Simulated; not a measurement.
# BAsH (quartet): PBE, BLYP, r2SCAN, B97M-V, PBE0, B3LYP over vertical spin and charge gaps, def2-QZVPP

How well do these functionals follow the top wave-function level for BAsH (quartet) over vertical spin and charge gaps?

The runs use an electronic-structure code, Gaussian basis; def2-QZVPP, all electrons in the functionals.

Plan: PBE, BLYP, r2SCAN, B97M-V, PBE0, B3LYP, at charge 0, quartet; charge 0, doublet; charge 0, sextet; charge 1, triplet; charge 1, quintet.

10 further runs of the same task are left out: 10 set aside as unsound or not needed.

## Step 1: What is computed

The geometry is a PBE0/def2-TZVP stationary point (not a proven minimum). No spin-orbit coupling is included. The filled d shell of As may be among the frozen orbitals whatever the setting's name suggests; the logs give the count.

3 atoms, charge 0, spin multiplicity 4.

Atoms are counted from 1 here; the program's logs count them from 0.

Bond lengths: B1–As2 2.040 Å, B1–H3 1.201 Å. Angles: As2–B1–H3 122.0°.

No dispersion term is added; B97M-V holds VV10 nonlocal correlation. B3LYP takes the VWN-RPA correlation.

The geometry shown and the zero of energy belong to the point charge 0, quartet. The yardstick, RCCSD(T), and other wave-function levels (R restricted, U unrestricted, valence and pair active spaces) come from earlier runs.

## Step 2: PBE, charge 0, quartet

Contents of in.yaml:

```yaml
crystal:
  periodic: [false, false, false]
  atoms:
    - {symbol: B, position_ang: [0.000000, -0.193311, 1.744117]}
    - {symbol: As, position_ang: [0.000000, 0.017763, -0.285079]}
    - {symbol: H, position_ang: [0.000000, 0.753084, 2.483201]}
basis:
  gaussian: {orbitals: "def2-QZVPP.json"}
magnetization: {spin_polarized: true, initial_magnetization: 3}
hamiltonian: {xc: {name: PBE}}
output: {orbitals: {seedname: orbitals}}
```

Command:

```bash
$ dft run in.yaml --threads 1 --pin off --events-out ev --progress --plain --max-ram 2393MiB
```

The log of the run, shortened:

```text
Functional definition: PBE
  name "PBE"
  cite "Perdew, Burke & Ernzerhof, Phys. Rev. Lett. 77, 3865 (1996) doi:10.1103/PhysRevLett.77.3865"
  parent pbe
[...]
746 factors; their error is unknown
[...]
mean field -61520.93636174 eV, -2260.8527109057 hartree, gradient 4.6e-5 eV, S^2 3.753927; 5 other end points of the search recorded, 0 dependent functions left out
reference -61520.93640165 eV, -2260.8527123723 hartree; 21, 18 occupied and 155, 158 virtual orbitals, 746 factors
Total energy: -61520.93640165 eV, -2260.8527123723 hartree
```

Run time: 11 s. Hardware: 1 thread of Arm Neoverse V1, shared host; peak memory 0.3 GiB.

From the report: ⟨S²⟩ of the determinant 3.754 (pure quartet: 3.75).

## Step 3: PBE, charge 0, doublet

Changes to in.yaml since step 2:

```diff
@@ -8,3 +8,3 @@
   gaussian: {orbitals: "def2-QZVPP.json"}
-magnetization: {spin_polarized: true, initial_magnetization: 3}
+magnetization: {spin_polarized: true, initial_magnetization: 1}
 hamiltonian: {xc: {name: PBE}}
```

Launched as before.

The log of the run, shortened:

```text
Functional definition: PBE
  name "PBE"
  cite "Perdew, Burke & Ernzerhof, Phys. Rev. Lett. 77, 3865 (1996) doi:10.1103/PhysRevLett.77.3865"
  parent pbe
[...]
746 factors; their error is unknown
[...]
mean field -61521.88820336 eV, -2260.8876904400 hartree, gradient 9.8e-7 eV, S^2 0.852979; 7 other end points of the search recorded, 0 dependent functions left out
reference -61521.88823845 eV, -2260.8876917295 hartree; 20, 19 occupied and 156, 157 virtual orbitals, 746 factors
Total energy: -61521.88823845 eV, -2260.8876917295 hartree
```

It took 29 s on 1 thread of Arm Neoverse V1, shared host; peak memory 0.35 GiB.

From the report: ⟨S²⟩ of the determinant 0.853 (pure doublet: 0.75).

From charge 0, quartet: -91.8 kJ/mol.

## Step 4: PBE, charge 0, sextet

Changes to in.yaml since step 3:

```diff
@@ -8,3 +8,3 @@
   gaussian: {orbitals: "def2-QZVPP.json"}
-magnetization: {spin_polarized: true, initial_magnetization: 1}
+magnetization: {spin_polarized: true, initial_magnetization: 5}
 hamiltonian: {xc: {name: PBE}}
```

Launched as before.

The log of the run, shortened:

```text
Functional definition: PBE
  name "PBE"
  cite "Perdew, Burke & Ernzerhof, Phys. Rev. Lett. 77, 3865 (1996) doi:10.1103/PhysRevLett.77.3865"
  parent pbe
[...]
746 factors; their error is unknown
[...]
mean field -61517.21947247 eV, -2260.7161177444 hartree, gradient 2.3e-5 eV, S^2 8.751883; 0 other end points of the search recorded, 0 dependent functions left out
reference -61517.21951401 eV, -2260.7161192710 hartree; 22, 17 occupied and 154, 159 virtual orbitals, 746 factors
Total energy: -61517.21951401 eV, -2260.7161192710 hartree
```

Wall time 4.5 s (1 thread of Arm Neoverse V1, shared host).

From the report: ⟨S²⟩ of the determinant 8.752 (pure sextet: 8.75).

From charge 0, quartet: +358.6 kJ/mol.

## Step 5: PBE, charge 1, triplet

Changes to in.yaml since step 4:

```diff
@@ -8,3 +8,4 @@
   gaussian: {orbitals: "def2-QZVPP.json"}
-magnetization: {spin_polarized: true, initial_magnetization: 5}
+total_charge: 1
+magnetization: {spin_polarized: true, initial_magnetization: 2}
 hamiltonian: {xc: {name: PBE}}
```

Launched as before.

The log of the run, shortened:

```text
Functional definition: PBE
  name "PBE"
  cite "Perdew, Burke & Ernzerhof, Phys. Rev. Lett. 77, 3865 (1996) doi:10.1103/PhysRevLett.77.3865"
  parent pbe
[...]
746 factors; their error is unknown
[...]
mean field -61513.34663811 eV, -2260.5737937065 hartree, gradient 8.3e-5 eV, S^2 2.007230; 0 other end points of the search recorded, 0 dependent functions left out
reference -61513.34667868 eV, -2260.5737951975 hartree; 20, 18 occupied and 156, 158 virtual orbitals, 746 factors
Total energy: -61513.34667868 eV, -2260.5737951975 hartree
```

Run time: 5.5 s. Hardware: 1 thread of Arm Neoverse V1, shared host; peak memory 0.28 GiB.

From the report: ⟨S²⟩ of the determinant 2.007 (pure triplet: 2.00).

From charge 0, quartet: +732.3 kJ/mol.

## Step 6: PBE, charge 1, quintet

Changes to in.yaml since step 5:

```diff
@@ -9,3 +9,3 @@
 total_charge: 1
-magnetization: {spin_polarized: true, initial_magnetization: 2}
+magnetization: {spin_polarized: true, initial_magnetization: 4}
 hamiltonian: {xc: {name: PBE}}
```

The command is unchanged.

The log of the run, shortened:

```text
Functional definition: PBE
  name "PBE"
  cite "Perdew, Burke & Ernzerhof, Phys. Rev. Lett. 77, 3865 (1996) doi:10.1103/PhysRevLett.77.3865"
  parent pbe
[...]
746 factors; their error is unknown
[...]
mean field -61510.55651398 eV, -2260.4712585361 hartree, gradient 1.9e-5 eV, S^2 6.001298; 0 other end points of the search recorded, 0 dependent functions left out
reference -61510.55655795 eV, -2260.4712601519 hartree; 21, 17 occupied and 155, 159 virtual orbitals, 746 factors
Total energy: -61510.55655795 eV, -2260.4712601519 hartree
```

Run time: 4.3 s. Hardware: 1 thread of Arm Neoverse V1, shared host.

From the report: ⟨S²⟩ of the determinant 6.001 (pure quintet: 6.00).

From charge 0, quartet: +1001.5 kJ/mol.

## Step 7: BLYP, charge 0, quartet

Changes to in.yaml since step 6:

```diff
@@ -8,5 +8,3 @@
   gaussian: {orbitals: "def2-QZVPP.json"}
-total_charge: 1
-magnetization: {spin_polarized: true, initial_magnetization: 4}
-hamiltonian: {xc: {name: PBE}}
-output: {orbitals: {seedname: orbitals}}
+magnetization: {spin_polarized: true, initial_magnetization: 3}
+hamiltonian: {xc: {name: BLYP}}
```

Same command.

The log of the run, shortened:

```text
Functional definition: BLYP
  name "BLYP"
  cite "Becke, Phys. Rev. A 38, 3098 (1988) doi:10.1103/PhysRevA.38.3098"
  cite "Lee, Yang & Parr, Phys. Rev. B 37, 785 (1988) doi:10.1103/PhysRevB.37.785"
[...]
746 factors; their error is unknown
[...]
mean field -61532.35885278 eV, -2261.2724797088 hartree, gradient 4.6e-5 eV, S^2 3.752767; 4 other end points of the search recorded, 0 dependent functions left out
reference -61532.35912226 eV, -2261.2724896121 hartree; 21, 18 occupied and 155, 158 virtual orbitals, 746 factors
Total energy: -61532.35912226 eV, -2261.2724896121 hartree
```

It took 11 s on 1 thread of Arm Neoverse V1, shared host; peak memory 0.3 GiB.

From the report: ⟨S²⟩ of the determinant 3.753 (pure quartet: 3.75).

## Step 8: BLYP, charge 0, doublet

Changes to in.yaml since step 7:

```diff
@@ -8,3 +8,3 @@
   gaussian: {orbitals: "def2-QZVPP.json"}
-magnetization: {spin_polarized: true, initial_magnetization: 3}
+magnetization: {spin_polarized: true, initial_magnetization: 1}
 hamiltonian: {xc: {name: BLYP}}
```

The command is unchanged.

The log of the run, shortened:

```text
Functional definition: BLYP
  name "BLYP"
  cite "Becke, Phys. Rev. A 38, 3098 (1988) doi:10.1103/PhysRevA.38.3098"
  cite "Lee, Yang & Parr, Phys. Rev. B 37, 785 (1988) doi:10.1103/PhysRevB.37.785"
[...]
746 factors; their error is unknown
[...]
mean field -61533.43825996 eV, -2261.3121471909 hartree, gradient 2.7e-6 eV, S^2 0.784883; 10 other end points of the search recorded, 0 dependent functions left out
reference -61533.43852008 eV, -2261.3121567501 hartree; 20, 19 occupied and 156, 157 virtual orbitals, 746 factors
Total energy: -61533.43852008 eV, -2261.3121567501 hartree
```

Wall time 33 s (1 thread of Arm Neoverse V1, shared host); peak memory 0.36 GiB.

From the report: ⟨S²⟩ of the determinant 0.785 (pure doublet: 0.75).

From charge 0, quartet: -104.1 kJ/mol.

## Step 9: BLYP, charge 0, sextet

Changes to in.yaml since step 8:

```diff
@@ -8,3 +8,3 @@
   gaussian: {orbitals: "def2-QZVPP.json"}
-magnetization: {spin_polarized: true, initial_magnetization: 1}
+magnetization: {spin_polarized: true, initial_magnetization: 5}
 hamiltonian: {xc: {name: BLYP}}
```

Launched as before.

The log of the run, shortened:

```text
Functional definition: BLYP
  name "BLYP"
  cite "Becke, Phys. Rev. A 38, 3098 (1988) doi:10.1103/PhysRevA.38.3098"
  cite "Lee, Yang & Parr, Phys. Rev. B 37, 785 (1988) doi:10.1103/PhysRevB.37.785"
[...]
746 factors; their error is unknown
[...]
mean field -61528.34624642 eV, -2261.1250191449 hartree, gradient 3.0e-5 eV, S^2 8.751644; 0 other end points of the search recorded, 0 dependent functions left out
reference -61528.34650918 eV, -2261.1250288011 hartree; 22, 17 occupied and 154, 159 virtual orbitals, 746 factors
Total energy: -61528.34650918 eV, -2261.1250288011 hartree
```

Run time: 4.7 s. Hardware: 1 thread of Arm Neoverse V1, shared host.

From the report: ⟨S²⟩ of the determinant 8.752 (pure sextet: 8.75).

From charge 0, quartet: +387.2 kJ/mol.

## Step 10: BLYP, charge 1, triplet

Changes to in.yaml since step 9:

```diff
@@ -8,3 +8,4 @@
   gaussian: {orbitals: "def2-QZVPP.json"}
-magnetization: {spin_polarized: true, initial_magnetization: 5}
+total_charge: 1
+magnetization: {spin_polarized: true, initial_magnetization: 2}
 hamiltonian: {xc: {name: BLYP}}
```

Same command.

The log of the run, shortened:

```text
Functional definition: BLYP
  name "BLYP"
  cite "Becke, Phys. Rev. A 38, 3098 (1988) doi:10.1103/PhysRevA.38.3098"
  cite "Lee, Yang & Parr, Phys. Rev. B 37, 785 (1988) doi:10.1103/PhysRevB.37.785"
[...]
746 factors; their error is unknown
[...]
mean field -61524.98783587 eV, -2261.0015998335 hartree, gradient 6.9e-5 eV, S^2 2.005005; 0 other end points of the search recorded, 0 dependent functions left out
reference -61524.98810515 eV, -2261.0016097296 hartree; 20, 18 occupied and 156, 158 virtual orbitals, 746 factors
Total energy: -61524.98810515 eV, -2261.0016097296 hartree
```

It took 5.5 s on 1 thread of Arm Neoverse V1, shared host.

From the report: ⟨S²⟩ of the determinant 2.005 (pure triplet: 2.00).

From charge 0, quartet: +711.2 kJ/mol.

## Step 11: BLYP, charge 1, quintet

Changes to in.yaml since step 10:

```diff
@@ -9,3 +9,3 @@
 total_charge: 1
-magnetization: {spin_polarized: true, initial_magnetization: 2}
+magnetization: {spin_polarized: true, initial_magnetization: 4}
 hamiltonian: {xc: {name: BLYP}}
```

Same command.

The log of the run, shortened:

```text
Functional definition: BLYP
  name "BLYP"
  cite "Becke, Phys. Rev. A 38, 3098 (1988) doi:10.1103/PhysRevA.38.3098"
  cite "Lee, Yang & Parr, Phys. Rev. B 37, 785 (1988) doi:10.1103/PhysRevB.37.785"
[...]
746 factors; their error is unknown
[...]
mean field -61521.98981446 eV, -2260.8914245790 hartree, gradient 2.8e-5 eV, S^2 6.001298; 3 other end points of the search recorded, 0 dependent functions left out
reference -61521.99008801 eV, -2260.8914346316 hartree; 21, 17 occupied and 155, 159 virtual orbitals, 746 factors
Total energy: -61521.99008801 eV, -2260.8914346316 hartree
```

Run time: 11 s. Hardware: 1 thread of Arm Neoverse V1, shared host; peak memory 0.29 GiB.

From the report: ⟨S²⟩ of the determinant 6.001 (pure quintet: 6.00).

From charge 0, quartet: +1000.5 kJ/mol.

## Step 12: r2SCAN, charge 0, quartet

Changes to in.yaml since step 11:

```diff
@@ -8,4 +8,3 @@
   gaussian: {orbitals: "def2-QZVPP.json"}
-total_charge: 1
-magnetization: {spin_polarized: true, initial_magnetization: 4}
-hamiltonian: {xc: {name: BLYP}}
+magnetization: {spin_polarized: true, initial_magnetization: 3}
+hamiltonian: {xc: {name: r2SCAN}}
```

Launched as before.

The log of the run, shortened:

```text
Functional definition: r2SCAN
  name "r2SCAN"
  cite "Furness, Kaplan, Ning, Perdew & Sun, J. Phys. Chem. Lett. 11, 8208 (2020) doi:10.1021/acs.jpclett.0c02405"
  cite "Furness, Kaplan, Ning, Perdew & Sun, J. Phys. Chem. Lett. 11, 9248 (2020) doi:10.1021/acs.jpclett.0c03077"
  parent r2scan
[...]
746 factors; their error is unknown
[...]
mean field -61530.54809035 eV, -2261.2059354169 hartree, gradient 4.2e-5 eV, S^2 3.757969; 4 other end points of the search recorded, 0 dependent functions left out
reference -61530.54810663 eV, -2261.2059360150 hartree; 21, 18 occupied and 155, 158 virtual orbitals, 746 factors
Total energy: -61530.54810663 eV, -2261.2059360150 hartree
```

Run time: 27 s. Hardware: 1 thread of Arm Neoverse V1, shared host; peak memory 0.33 GiB.

From the report: ⟨S²⟩ of the determinant 3.758 (pure quartet: 3.75).

## Step 13: r2SCAN, charge 0, doublet

Changes to in.yaml since step 12:

```diff
@@ -8,3 +8,3 @@
   gaussian: {orbitals: "def2-QZVPP.json"}
-magnetization: {spin_polarized: true, initial_magnetization: 3}
+magnetization: {spin_polarized: true, initial_magnetization: 1}
 hamiltonian: {xc: {name: r2SCAN}}
```

The command is unchanged.

The log of the run, shortened:

```text
Functional definition: r2SCAN
  name "r2SCAN"
  cite "Furness, Kaplan, Ning, Perdew & Sun, J. Phys. Chem. Lett. 11, 8208 (2020) doi:10.1021/acs.jpclett.0c02405"
  cite "Furness, Kaplan, Ning, Perdew & Sun, J. Phys. Chem. Lett. 11, 9248 (2020) doi:10.1021/acs.jpclett.0c03077"
  parent r2scan
[...]
746 factors; their error is unknown
[...]
mean field -61531.33780836 eV, -2261.2349570185 hartree, gradient 1.0e-5 eV, S^2 1.192735; 9 other end points of the search recorded, 0 dependent functions left out
reference -61531.33782400 eV, -2261.2349575934 hartree; 20, 19 occupied and 156, 157 virtual orbitals, 746 factors
Total energy: -61531.33782400 eV, -2261.2349575934 hartree
```

Wall time 87 s (1 thread of Arm Neoverse V1, shared host); peak memory 0.39 GiB.

From the report: ⟨S²⟩ of the determinant 1.193 (pure doublet: 0.75).

From charge 0, quartet: -76.2 kJ/mol.

## Step 14: r2SCAN, charge 0, sextet

Changes to in.yaml since step 13:

```diff
@@ -8,3 +8,3 @@
   gaussian: {orbitals: "def2-QZVPP.json"}
-magnetization: {spin_polarized: true, initial_magnetization: 1}
+magnetization: {spin_polarized: true, initial_magnetization: 5}
 hamiltonian: {xc: {name: r2SCAN}}
```

The command is unchanged.

The log of the run, shortened:

```text
Functional definition: r2SCAN
  name "r2SCAN"
  cite "Furness, Kaplan, Ning, Perdew & Sun, J. Phys. Chem. Lett. 11, 8208 (2020) doi:10.1021/acs.jpclett.0c02405"
  cite "Furness, Kaplan, Ning, Perdew & Sun, J. Phys. Chem. Lett. 11, 9248 (2020) doi:10.1021/acs.jpclett.0c03077"
  parent r2scan
[...]
746 factors; their error is unknown
[...]
mean field -61526.91297116 eV, -2261.0723472505 hartree, gradient 2.8e-5 eV, S^2 8.753163; 0 other end points of the search recorded, 0 dependent functions left out
reference -61526.91298865 eV, -2261.0723478934 hartree; 22, 17 occupied and 154, 159 virtual orbitals, 746 factors
Total energy: -61526.91298865 eV, -2261.0723478934 hartree
```

It took 11 s on 1 thread of Arm Neoverse V1, shared host.

From the report: ⟨S²⟩ of the determinant 8.753 (pure sextet: 8.75).

From charge 0, quartet: +350.7 kJ/mol.

## Step 15: r2SCAN, charge 1, triplet

Changes to in.yaml since step 14:

```diff
@@ -8,3 +8,4 @@
   gaussian: {orbitals: "def2-QZVPP.json"}
-magnetization: {spin_polarized: true, initial_magnetization: 5}
+total_charge: 1
+magnetization: {spin_polarized: true, initial_magnetization: 2}
 hamiltonian: {xc: {name: r2SCAN}}
```

Same command.

The log of the run, shortened:

```text
Functional definition: r2SCAN
  name "r2SCAN"
  cite "Furness, Kaplan, Ning, Perdew & Sun, J. Phys. Chem. Lett. 11, 8208 (2020) doi:10.1021/acs.jpclett.0c02405"
  cite "Furness, Kaplan, Ning, Perdew & Sun, J. Phys. Chem. Lett. 11, 9248 (2020) doi:10.1021/acs.jpclett.0c03077"
  parent r2scan
[...]
746 factors; their error is unknown
[...]
mean field -61522.72837527 eV, -2260.9185661880 hartree, gradient 8.1e-5 eV, S^2 2.020676; 0 other end points of the search recorded, 0 dependent functions left out
reference -61522.72839036 eV, -2260.9185667425 hartree; 20, 18 occupied and 156, 158 virtual orbitals, 746 factors
Total energy: -61522.72839036 eV, -2260.9185667425 hartree
```

Run time: 13 s. Hardware: 1 thread of Arm Neoverse V1, shared host; peak memory 0.31 GiB.

From the report: ⟨S²⟩ of the determinant 2.021 (pure triplet: 2.00).

From charge 0, quartet: +754.5 kJ/mol.

## Step 16: r2SCAN, charge 1, quintet

Changes to in.yaml since step 15:

```diff
@@ -9,3 +9,3 @@
 total_charge: 1
-magnetization: {spin_polarized: true, initial_magnetization: 2}
+magnetization: {spin_polarized: true, initial_magnetization: 4}
 hamiltonian: {xc: {name: r2SCAN}}
```

The command is unchanged.

The log of the run, shortened:

```text
Functional definition: r2SCAN
  name "r2SCAN"
  cite "Furness, Kaplan, Ning, Perdew & Sun, J. Phys. Chem. Lett. 11, 8208 (2020) doi:10.1021/acs.jpclett.0c02405"
  cite "Furness, Kaplan, Ning, Perdew & Sun, J. Phys. Chem. Lett. 11, 9248 (2020) doi:10.1021/acs.jpclett.0c03077"
  parent r2scan
[...]
746 factors; their error is unknown
[...]
mean field -61520.16162179 eV, -2260.8242397376 hartree, gradient 3.4e-5 eV, S^2 6.002587; 3 other end points of the search recorded, 0 dependent functions left out
reference -61520.16163776 eV, -2260.8242403244 hartree; 21, 17 occupied and 155, 159 virtual orbitals, 746 factors
Total energy: -61520.16163776 eV, -2260.8242403244 hartree
```

Wall time 22 s (1 thread of Arm Neoverse V1, shared host); peak memory 0.33 GiB.

From the report: ⟨S²⟩ of the determinant 6.003 (pure quintet: 6.00).

From charge 0, quartet: +1002.1 kJ/mol.

## Step 17: B97M-V, charge 0, quartet

Changes to in.yaml since step 16:

```diff
@@ -8,4 +8,3 @@
   gaussian: {orbitals: "def2-QZVPP.json"}
-total_charge: 1
-magnetization: {spin_polarized: true, initial_magnetization: 4}
-hamiltonian: {xc: {name: r2SCAN}}
+magnetization: {spin_polarized: true, initial_magnetization: 3}
+hamiltonian: {xc: {name: B97M-V}}
```

Launched as before.

The log of the run, shortened:

```text
Functional definition: B97M-V
  name "B97M-V"
  cite "Mardirossian & Head-Gordon, J. Chem. Phys. 142, 074111 (2015) doi:10.1063/1.4907719"
  cite "Becke, J. Chem. Phys. 107, 8554 (1997) doi:10.1063/1.475007"
  cite "Vydrov & Van Voorhis, J. Chem. Phys. 133, 244103 (2010) doi:10.1063/1.3521275"
  # Of w^i u^j: cxij and so on, Table III.
[...]
  gx(w, u) = cx00 + cx01*u + cx02*u^2 + (cx10 + cx11*u)*w
[...]
  gos(w, u) = cos00 + cos01*u + cos03*u^3 + cos10*w + cos32*w^3*u^2
[...]
      + integral(e_c_pw_mod_opposite_spin*gos(b97_w_opposite, b97_u_opposite)) + vv10(b, c)
746 factors; their error is unknown
[...]
mean field -61520.13090663 eV, -2260.8231109761 hartree, gradient 7.1e-5 eV, S^2 3.757061; 0 other end points of the search recorded, 0 dependent functions left out
reference -61520.13096391 eV, -2260.8231130812 hartree; 21, 18 occupied and 155, 158 virtual orbitals, 746 factors
Total energy: -61520.13096391 eV, -2260.8231130812 hartree
```

Run time: 21 s. Hardware: 1 thread of Arm Neoverse V1, shared host; peak memory 0.26 GiB.

From the report: ⟨S²⟩ of the determinant 3.757 (pure quartet: 3.75).

## Step 18: B97M-V, charge 0, doublet

Changes to in.yaml since step 17:

```diff
@@ -8,3 +8,3 @@
   gaussian: {orbitals: "def2-QZVPP.json"}
-magnetization: {spin_polarized: true, initial_magnetization: 3}
+magnetization: {spin_polarized: true, initial_magnetization: 1}
 hamiltonian: {xc: {name: B97M-V}}
```

Same command.

The log of the run, shortened:

```text
Functional definition: B97M-V
  name "B97M-V"
  cite "Mardirossian & Head-Gordon, J. Chem. Phys. 142, 074111 (2015) doi:10.1063/1.4907719"
  cite "Becke, J. Chem. Phys. 107, 8554 (1997) doi:10.1063/1.475007"
  cite "Vydrov & Van Voorhis, J. Chem. Phys. 133, 244103 (2010) doi:10.1063/1.3521275"
  # Of w^i u^j: cxij and so on, Table III.
[...]
  gx(w, u) = cx00 + cx01*u + cx02*u^2 + (cx10 + cx11*u)*w
[...]
  gos(w, u) = cos00 + cos01*u + cos03*u^3 + cos10*w + cos32*w^3*u^2
[...]
      + integral(e_c_pw_mod_opposite_spin*gos(b97_w_opposite, b97_u_opposite)) + vv10(b, c)
746 factors; their error is unknown
[...]
mean field -61521.02188133 eV, -2260.8558536926 hartree, gradient 9.2e-6 eV, S^2 1.030931; 6 other end points of the search recorded, 0 dependent functions left out
reference -61521.02193355 eV, -2260.8558556116 hartree; 20, 19 occupied and 156, 157 virtual orbitals, 746 factors
Total energy: -61521.02193355 eV, -2260.8558556116 hartree
```

Wall time 2.6 min (1 thread of Arm Neoverse V1, shared host); peak memory 0.46 GiB.

From the report: ⟨S²⟩ of the determinant 1.031 (pure doublet: 0.75).

From charge 0, quartet: -86.0 kJ/mol.

(Continued in part 2 of 2.)
